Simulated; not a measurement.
**TiO2: Se on a O site**

What does Se on a O site do to the electrons of TiO2? The defect is relaxed in a supercell and its densities are compared with the perfect crystal's.

Computed with an electronic-structure code (DFT PBE, scalar-relativistic, plane waves, PAW, unless a step's input says otherwise).

## Step 1: Starting point

Symmetry: Pbcn, No. 60, orthorhombic system. The conventional cell has a = 4.515 Å, b = 5.497 Å, c = 4.939 Å, α = 90.00°, β = 90.00°, γ = 90.00°. Around Ti (site symmetry 2) lie 6 O at 1.89 to 2.05 Å. O (site symmetry 1) is surrounded by 3 Ti at 1.89 to 2.05 Å.

Coordinates:

```cif
data_structure
_symmetry_space_group_name_H-M 'Pbcn'
_symmetry_Int_Tables_number 60
_cell_length_a 4.5150
_cell_length_b 5.4970
_cell_length_c 4.9390
_cell_angle_alpha 90.000
_cell_angle_beta 90.000
_cell_angle_gamma 90.000
_cell_volume 122.58
loop_
_atom_site_label
_atom_site_type_symbol
_atom_site_symmetry_multiplicity
_atom_site_Wyckoff_symbol
_atom_site_fract_x
_atom_site_fract_y
_atom_site_fract_z
_atom_site_occupancy
Ti1 Ti 4 c 0.00000 0.17100 0.75000 1
O1 O 8 d 0.28600 0.37600 0.91200 1
```

The runs take a perfect supercell of 48 atoms; the defect goes to fractional position (0.394, 0.349, 0.331).

## Step 2: The perfect supercell

The input, input.yaml:

```yaml
crystal:
  lattice:
    - [-4.515, 5.497, 4.939]
    - [4.515, -5.497, 4.939]
    - [4.515, 5.497, -4.939]
  atoms:
    - { symbol: Ti, position: [0.2105, 0.125, 0.0855] }
    - { symbol: Ti, position: [0.7105, 0.625, 0.0855] }
    - { symbol: Ti, position: [0.7105, 0.125, 0.5855] }
    - { symbol: Ti, position: [0.2105, 0.625, 0.5855] }
    - { symbol: Ti, position: [0.0395, 0.125, 0.4145] }
    - { symbol: Ti, position: [0.5395, 0.625, 0.4145] }
    - { symbol: Ti, position: [0.5395, 0.125, 0.9145] }
    - { symbol: Ti, position: [0.0395, 0.625, 0.9145] }
    - { symbol: Ti, position: [0.7895, 0.375, 0.4145] }
    - { symbol: Ti, position: [0.2895, 0.875, 0.4145] }
    - { symbol: Ti, position: [0.2895, 0.375, 0.9145] }
    - { symbol: Ti, position: [0.7895, 0.875, 0.9145] }
    - { symbol: Ti, position: [0.9605, 0.375, 0.0855] }
    - { symbol: Ti, position: [0.4605, 0.875, 0.0855] }
    - { symbol: Ti, position: [0.4605, 0.375, 0.5855] }
    - { symbol: Ti, position: [0.9605, 0.875, 0.5855] }
    - { symbol: O, position: [0.394, 0.349, 0.331] }
    - { symbol: O, position: [0.894, 0.849, 0.331] }
    - { symbol: O, position: [0.894, 0.349, 0.831] }
    - { symbol: O, position: [0.394, 0.849, 0.831] }
    - { symbol: O, position: [0.018, 0.063, 0.169] }
    - { symbol: O, position: [0.518, 0.563, 0.169] }
    - { symbol: O, position: [0.518, 0.063, 0.669] }
    - { symbol: O, position: [0.018, 0.563, 0.669] }
    - { symbol: O, position: [0.856, 0.187, 0.455] }
    - { symbol: O, position: [0.356, 0.687, 0.455] }
    - { symbol: O, position: [0.356, 0.187, 0.955] }
    - { symbol: O, position: [0.856, 0.687, 0.955] }
    - { symbol: O, position: [0.732, 0.401, 0.045] }
    - { symbol: O, position: [0.232, 0.901, 0.045] }
    - { symbol: O, position: [0.232, 0.401, 0.545] }
    - { symbol: O, position: [0.732, 0.901, 0.545] }
    - { symbol: O, position: [0.606, 0.151, 0.169] }
    - { symbol: O, position: [0.106, 0.651, 0.169] }
    - { symbol: O, position: [0.106, 0.151, 0.669] }
    - { symbol: O, position: [0.606, 0.651, 0.669] }
    - { symbol: O, position: [0.982, 0.437, 0.331] }
    - { symbol: O, position: [0.482, 0.937, 0.331] }
    - { symbol: O, position: [0.482, 0.437, 0.831] }
    - { symbol: O, position: [0.982, 0.937, 0.831] }
    - { symbol: O, position: [0.144, 0.313, 0.045] }
    - { symbol: O, position: [0.644, 0.813, 0.045] }
    - { symbol: O, position: [0.644, 0.313, 0.545] }
    - { symbol: O, position: [0.144, 0.813, 0.545] }
    - { symbol: O, position: [0.268, 0.099, 0.455] }
    - { symbol: O, position: [0.768, 0.599, 0.455] }
    - { symbol: O, position: [0.768, 0.099, 0.955] }
    - { symbol: O, position: [0.268, 0.599, 0.955] }
basis:
  ecutwfc: 420
  fft_grid_basis: typed
kpoints:
  mp_grid: { grid: [2, 2, 2] }
hamiltonian:
  xc: pbe
  pseudopotentials: { kind: paw }
scf:
  occupations: { method: gaussian, width: 0.05 }
output:
  forces: true
  stress: false
  eigenvalues: true
  bader: false
  write_density: true
  volumetric_format: npy
```

Launch:

```sh
$ dft run input.yaml --threads 4 --pin off --max-ram 10240MiB --backend cpu --events-out ev --progress --plain --runs-dir out
```

The program printed (excerpt; [...] marks lines left out):

```text
Warning: RAYON_NUM_THREADS=4 ignored (pool sized by the plan → 4); use --threads N
[...]
Pseudopotentials: kind: paw
Pseudopotential: Ti, paw, valence charge 12, recommended cutoff 420 eV (normal), Ti.paw
Pseudopotential: O, paw, valence charge 6, recommended cutoff 420 eV (normal), O.paw
Functional definition: PBE
[...]
Crystal: 48 atoms, lattice volume = 490.323 Å³
Basis set: ecut = 420 eV, 9621 PW (Γ), exchange–correlation on 120×120×120 points (8 copies of the dense FFT grid, shifted against one another)
Bands: 240, of which v1, the nominal top of the filled ones, is band 192 counted from 1 (191 counted from 0)
Symmetry: 32 space group operations
Space group: Pbcn (ITA 60), of the structure as read, at distance tolerance 7.9e-5 Å
[...]
SCF iter   7: F=-58217.639517 eV  HF=-58217.639517 eV  |F-HF|=2.31e-8  |Δ(HF+E_count)|=   2.63e-7  Δρ=2.68e-6  dr2=3.97e-8  ethr=2.60e-11  ⟨swp⟩=7.8  Hψ=4029  notcnv=0
[...]
SCF converged after 7 iterations
Free energy (F): -58217.639517 eV
[...]
E sigma→0 (E₀):  -58217.639517 eV
Fermi energy:    10.479556 eV
[...]
--- Forces (eV/Å), atoms counted from 1 ---
  atom   1  Ti    -0.00000000     0.09253025    -0.00000000
  atom   2  Ti     0.00000000     0.09253025    -0.00000000
  atom   3  Ti     0.00000000     0.09253025     0.00000000
  atom   4  Ti    -0.00000000     0.09253025    -0.00000000
  atom   5  Ti    -0.00000000    -0.09253025     0.00000000
  atom   6  Ti    -0.00000000    -0.09253025     0.00000000
  atom   7  Ti    -0.00000000    -0.09253025     0.00000000
  atom   8  Ti    -0.00000000    -0.09253025    -0.00000000
[...]
--- Band table (eV; the first three rows and the last of 5) ---
[...]
```

Run time: 9.2 s. Hardware: 4 threads of Intel Xeon Platinum 8259CL at 2.50GHz (Skylake/Cascade Lake), shared host; peak memory 2.6 GiB.

## Step 3: Relaxing the defect cell


The input, input.yaml:

```yaml
crystal:
  lattice:
    - [-4.515, 5.497, 4.939]
    - [4.515, -5.497, 4.939]
    - [4.515, 5.497, -4.939]
  atoms:
    - { symbol: Ti, position: [0.20728298, 0.1197825553, 0.0799037737], spin: 0.5 }
    - { symbol: Ti, position: [0.7105, 0.625, 0.0855] }
    - { symbol: Ti, position: [0.7105, 0.125, 0.5855] }
    - { symbol: Ti, position: [0.2105, 0.625, 0.5855] }
    - { symbol: Ti, position: [0.0395, 0.125, 0.4145] }
    - { symbol: Ti, position: [0.5373482252, 0.6279166606, 0.4133867556], spin: 0.5 }
    - { symbol: Ti, position: [0.5395, 0.125, 0.9145] }
    - { symbol: Ti, position: [0.0395, 0.625, 0.9145] }
    - { symbol: Ti, position: [0.7895, 0.375, 0.4145] }
    - { symbol: Ti, position: [0.2895, 0.875, 0.4145] }
    - { symbol: Ti, position: [0.2895, 0.375, 0.9145] }
    - { symbol: Ti, position: [0.7895, 0.875, 0.9145] }
    - { symbol: Ti, position: [0.9605, 0.375, 0.0855] }
    - { symbol: Ti, position: [0.4605, 0.875, 0.0855] }
    - { symbol: Ti, position: [0.4643574557, 0.3709121052, 0.5795313049], spin: 0.5 }
    - { symbol: Ti, position: [0.9605, 0.875, 0.5855] }
    - { symbol: Se, position: [0.3906715011, 0.3432686506, 0.3293446364], spin: 0.5 }
    - { symbol: O, position: [0.894, 0.849, 0.331] }
    - { symbol: O, position: [0.894, 0.349, 0.831] }
    - { symbol: O, position: [0.394, 0.849, 0.831] }
    - { symbol: O, position: [0.0234664871, 0.065648233, 0.1680082995] }
    - { symbol: O, position: [0.5172742616, 0.5582752099, 0.1732686409] }
    - { symbol: O, position: [0.518, 0.063, 0.669] }
    - { symbol: O, position: [0.018, 0.563, 0.669] }
    - { symbol: O, position: [0.856, 0.187, 0.455] }
    - { symbol: O, position: [0.341365342, 0.6745666929, 0.4427149175] }
    - { symbol: O, position: [0.3517390409, 0.1852193522, 0.9543679134] }
    - { symbol: O, position: [0.856, 0.687, 0.955] }
    - { symbol: O, position: [0.732, 0.401, 0.045] }
    - { symbol: O, position: [0.2378102427, 0.9025534998, 0.0537683153] }
    - { symbol: O, position: [0.2284281471, 0.395517705, 0.5377190572] }
    - { symbol: O, position: [0.732, 0.901, 0.545] }
    - { symbol: O, position: [0.5988623774, 0.1490707947, 0.1641814145] }
    - { symbol: O, position: [0.106, 0.651, 0.169] }
    - { symbol: O, position: [0.106, 0.151, 0.669] }
    - { symbol: O, position: [0.6003734145, 0.6526566344, 0.6651190018] }
    - { symbol: O, position: [0.982, 0.437, 0.331] }
    - { symbol: O, position: [0.482, 0.937, 0.331] }
    - { symbol: O, position: [0.482, 0.437, 0.831] }
    - { symbol: O, position: [0.982, 0.937, 0.831] }
    - { symbol: O, position: [0.1360603806, 0.3044875172, 0.0413190237] }
    - { symbol: O, position: [0.644, 0.813, 0.045] }
    - { symbol: O, position: [0.6365865045, 0.3103022258, 0.542200481] }
    - { symbol: O, position: [0.144, 0.813, 0.545] }
    - { symbol: O, position: [0.2652075092, 0.0934224164, 0.4503592843] }
    - { symbol: O, position: [0.7721078134, 0.6040068234, 0.4546412944] }
    - { symbol: O, position: [0.768, 0.099, 0.955] }
    - { symbol: O, position: [0.268, 0.599, 0.955] }
magnetization:
  spin_polarized: true
basis:
  ecutwfc: 420
  fft_grid_basis: typed
kpoints:
  mp_grid: { grid: [2, 2, 2] }
hamiltonian:
  xc: pbe
  pseudopotentials: { kind: paw }
scf:
  occupations: { method: gaussian, width: 0.05 }
output:
  forces: true
  stress: false
  eigenvalues: false
  bader: false
  write_density: false
  volumetric_format: npy
  populations: true
relax:
  adjacent_minimum: "off"
  max_steps: 30
  f_tol: 0.05
```

Launch:

```sh
$ dft run input.yaml --threads 4 --pin off --max-ram 10240MiB --backend cpu --events-out ev --progress --plain --runs-dir out
```

The program printed:

```text
settings of this run that can trade accuracy for cost: output.eigenvalues: false. Do not mix this run's numbers with those of runs without the same settings; the input reference describes each key
Warning: RAYON_NUM_THREADS=4 ignored (pool sized by the plan → 4); use --threads N
Engine: dft, x86_64-unknown-linux-gnu
[... 2 set-up lines as earlier in the session ...]
Pseudopotential: Se, paw, valence charge 16, recommended cutoff 420 eV (normal), Se.paw
[... 2 set-up lines as earlier in the session ...]
  parameter kappa = 0.804
  parameter beta = 0.06672455060314922
  exchange = pbe_x(kappa = kappa, mu = beta*pi^2/3)
  correlation = pbe_c(beta = beta)
Crystal: 48 atoms, lattice volume = 490.323 Å³
Basis set: ecut = 420 eV, 9621 PW (Γ), exchange–correlation on 120×120×120 points (8 copies of the dense FFT grid, shifted against one another)
Bands: 246, of which v1, the nominal top of the filled ones, is band 197 counted from 1 (196 counted from 0)
Symmetry: 1 space group operations
Space group: P1 (ITA 1), of the structure as read, at distance tolerance 7.9e-5 Å
Magnetic group: BNS 1.1 (UNI 1), of the structure as read, at distance tolerance 7.9e-5 Å
k-points: 8
Non-local potential: Ti, projectors of the file, l = 0: 3, l = 1: 2, l = 2: 3, l = 3: 1
Non-local potential: Se, projectors of the file, l = 0: 2, l = 1: 2, l = 2: 3, l = 3: 1
Non-local potential: O, projectors of the file, l = 0: 2, l = 1: 2, l = 2: 1
PAW form: soft (Blöchl's): semilocal exchange-correlation on the pseudo side does not see the compensation charge
PAW one-centre angular grid: Ti, 590 points (default); XC on 64 Gauss nodes
PAW one-centre angular grid: Se, 590 points (default); XC on 64 Gauss nodes
PAW one-centre angular grid: O, 110 points (default); XC on 64 Gauss nodes
Initial density: superposition of atomic densities (chi_scale 0.1, normalization cell, long waves kept (reshape's long-wave potential 0.11 eV rms))
Starting moments: Σ|m| = 2 μB on 4 of 48 sites
Initial wavefunctions: pseudopotential atomic-orbital guess
Functional: x = pbe(κ = 0.804, μ = 0.2195149727645171), c = pbe(β = 0.06672455060314922)
SCF iter   1: F=—  HF=-63106.730978 eV  |F-HF|=—  |Δ(HF+E_count)|=         —  Δρ=3.62e-2 (↑3.29e-2 ↓3.62e-2)  dr2=2.14e1  dr2_m=2.85e-1  M=0.000 μB ∫|m|=0.674 μB  β_m=0.30  ethr=3.10e-3  ⟨swp⟩=4.2  Hψ=12692  notcnv=0  defer=23
Mixer restart at iter 1: flushing history
preconditioner: auto → Resta (q_TF=auto, 2.631 Å⁻¹)  ε∞=8.3  [insulator: Δε(μ)=1.265 eV  Ē_g=9.923 eV  σ=0.050 eV  W_gap=1.00  n_scr=154 (ndim 8)  ℏωp=26.8 eV  f_vac=0.000  D(μ)=0.00/eV (n_scr^D=0)  ε∞_Penn≈8.3]
spin=Collinear: Resta preconditioning applied to the charge; magnetization (m = ρ↑ − ρ↓) channel mixes plain (no charge-response kernel on spin).
SCF iter   2: F=—  HF=-63106.305442 eV  |F-HF|=—  |Δ(HF+E_count)|=   4.26e-1  Δρ=2.37e-2 (↑2.08e-2 ↓2.37e-2)  dr2=8.17e0  dr2_m=1.52e-1  M=0.000 μB ∫|m|=0.575 μB  β_m=0.46  ethr=3.10e-3  ⟨swp⟩=3.0  Hψ=6621  notcnv=0  defer=701
SCF iter   3: F=—  HF=-63108.668338 eV  |F-HF|=—  |Δ(HF+E_count)|=    2.36e0  Δρ=1.22e-2 (↑1.12e-2 ↓1.22e-2)  dr2=2.91e0  dr2_m=3.36e-2  M=0.000 μB ∫|m|=0.335 μB  β_m=0.55  ethr=2.07e-3  ⟨swp⟩=2.0  Hψ=5571  notcnv=0  defer=701
SCF iter   4: F=—  HF=-63109.128942 eV  |F-HF|=—  |Δ(HF+E_count)|=   4.61e-1  Δρ=3.62e-3 (↑3.62e-3 ↓3.35e-3)  dr2=3.19e-1  dr2_m=1.59e-3  M=0.000 μB ∫|m|=0.104 μB  β_m=0.69  ethr=7.38e-4  ⟨swp⟩=2.2  Hψ=6237  notcnv=0  defer=630
SCF iter   5: F=—  HF=-63109.218978 eV  |F-HF|=—  |Δ(HF+E_count)|=   9.00e-2  Δρ=1.94e-3 (↑1.77e-3 ↓1.94e-3)  dr2=6.22e-2  dr2_m=2.48e-4  M=0.000 μB ∫|m|=0.036 μB  β_m=0.68  ethr=8.10e-5  ⟨swp⟩=2.0  Hψ=7010  notcnv=0  defer=630
SCF iter   6: F=—  HF=-63109.239716 eV  |F-HF|=—  |Δ(HF+E_count)|=         —  Δρ=9.00e-4 (↑9.00e-4 ↓8.43e-4)  dr2=1.58e-2  dr2_m=5.60e-5  M=0.000 μB ∫|m|=0.015 μB  β_m=0.68  ethr=1.58e-5  ⟨swp⟩=2.0  Hψ=6061  notcnv=0  defer=630
[... 111 lines left out ...]
    - { symbol: O, position: [0.9045192848090824, 0.34337305794083867, 0.8318962531187716] }
    - { symbol: O, position: [0.39713154113013893, 0.8376242337777385, 0.8203293282505602] }
    - { symbol: O, position: [0.015160703121959808, 0.06731262559453954, 0.16761921351747955] }
    - { symbol: O, position: [0.5179690676791846, 0.5847219966263676, 0.17957166665701038] }
    - { symbol: O, position: [0.5210830636978793, 0.07276641887702621, 0.6715549897796594] }
    - { symbol: O, position: [0.014232933102895043, 0.5733023038925845, 0.6712653293694952] }
    - { symbol: O, position: [0.850545044032847, 0.17932814538308461, 0.44288744985882716] }
    - { symbol: O, position: [0.3420205485343032, 0.6726933455860383, 0.439610790898864] }
    - { symbol: O, position: [0.33734079351401025, 0.15641068299517044, 0.9252588257405663] }
    - { symbol: O, position: [0.8411683887687211, 0.6691416739606713, 0.9444516640251348] }
    - { symbol: O, position: [0.72764147549847, 0.3997480203158803, 0.0584187644860415] }
    - { symbol: O, position: [0.22395270142112433, 0.8907857427864648, 0.04623745614495656] }
    - { symbol: O, position: [0.23863677533880956, 0.40960623442568134, 0.5574578255007943] }
    - { symbol: O, position: [0.7475167450458261, 0.925635900257105, 0.5654812862637564] }
    - { symbol: O, position: [0.6059394972410765, 0.13486104957561734, 0.15889050483070705] }
    - { symbol: O, position: [0.09586650145702641, 0.6537004615349749, 0.17369237077547417] }
    - { symbol: O, position: [0.10235535324168396, 0.16449222513626668, 0.6733703944679216] }
    - { symbol: O, position: [0.5975808205320055, 0.6608276247853928, 0.6775296944759455] }
    - { symbol: O, position: [0.9753367918897717, 0.4234222949962638, 0.3267000398816442] }
    - { symbol: O, position: [0.48239731400230385, 0.928552197697916, 0.3268859526043309] }
    - { symbol: O, position: [0.480392204538452, 0.42217996541450853, 0.8434666646977939] }
    - { symbol: O, position: [0.9575743673280239, 0.9046526462095652, 0.8050868906931132] }
    - { symbol: O, position: [0.14542828484709686, 0.31500246830370815, 0.05423107506038359] }
    - { symbol: O, position: [0.6452168051523927, 0.8156391046095669, 0.055677547121920634] }
    - { symbol: O, position: [0.6701821236579636, 0.34122991097404365, 0.5833305637599413] }
    - { symbol: O, position: [0.15465131671414717, 0.8268721504616313, 0.5559956820954319] }
    - { symbol: O, position: [0.27562219355593304, 0.10343262763361459, 0.45646179357644917] }
    - { symbol: O, position: [0.784431492200065, 0.6117753528830177, 0.4419949578431754] }
    - { symbol: O, position: [0.7690246025641733, 0.09306573932947713, 0.9408129525436092] }
    - { symbol: O, position: [0.26260769066211537, 0.5884946900540757, 0.9401961869956632] }
--- Löwdin populations: 48 sites ---
  site symbol       q [e]    m [muB]
     0     Ti     10.7984     0.0000
     1     Ti     10.6503    -0.0000
     2     Ti     10.6631     0.0000
     3     Ti     10.6448    -0.0000
     4     Ti     10.6377    -0.0000
     5     Ti     10.7796     0.0000
     6     Ti     10.6493    -0.0000
     7     Ti     10.6544     0.0000
     8     Ti     10.7057    -0.0000
     9     Ti     10.6574    -0.0000
    10     Ti     10.6593    -0.0000
    11     Ti     10.6734     0.0000
    12     Ti     10.6459    -0.0000
    13     Ti     10.6509    -0.0000
    14     Ti     10.7415     0.0000
    15     Ti     10.6718    -0.0000
    16     Se     16.1108     0.0000
    17      O      6.6356     0.0000
    18      O      6.6208     0.0000
    19      O      6.6439     0.0000
    20      O      6.6441     0.0000
    21      O      6.6431     0.0000
    22      O      6.6481     0.0000
    23      O      6.6356     0.0000
    24      O      6.6307     0.0000
    25      O      6.6357    -0.0000
    26      O      6.6556    -0.0000
    27      O      6.6551    -0.0000
    28      O      6.6478     0.0000
    29      O      6.6378    -0.0000
    30      O      6.6359     0.0000
    31      O      6.6180    -0.0000
    32      O      6.6320     0.0000
    33      O      6.6513     0.0000
    34      O      6.6426     0.0000
    35      O      6.6351    -0.0000
    36      O      6.6347     0.0000
    37      O      6.6600    -0.0000
    38      O      6.6205    -0.0000
    39      O      6.6128     0.0000
    40      O      6.6442     0.0000
    41      O      6.6240     0.0000
    42      O      6.6326     0.0000
    43      O      6.6328     0.0000
    44      O      6.6332     0.0000
    45      O      6.6178     0.0000
    46      O      6.6285     0.0000
    47      O      6.6394     0.0000
  spilling = 0.003239 (of n_electrons = 394.000000)
settings of this run that can trade accuracy for cost: output.eigenvalues: false. Do not mix this run's numbers with those of runs without the same settings; the input reference describes each key
```

Run time: 4.4 min. Hardware: 4 threads of Intel Xeon Platinum 8259CL at 2.50GHz (Skylake/Cascade Lake), shared host; peak memory 3.5 GiB.

```csv
step,energy from step 1 (eV),largest force component (eV/Å)
1,0.000,10.423
2,-4.470,3.474
3,-6.399,0.727
4,-6.738,0.508
5,-6.856,0.405
6,-6.899,0.141
7,-6.907,0.045
```

(Part 1 of 4 ends here.)
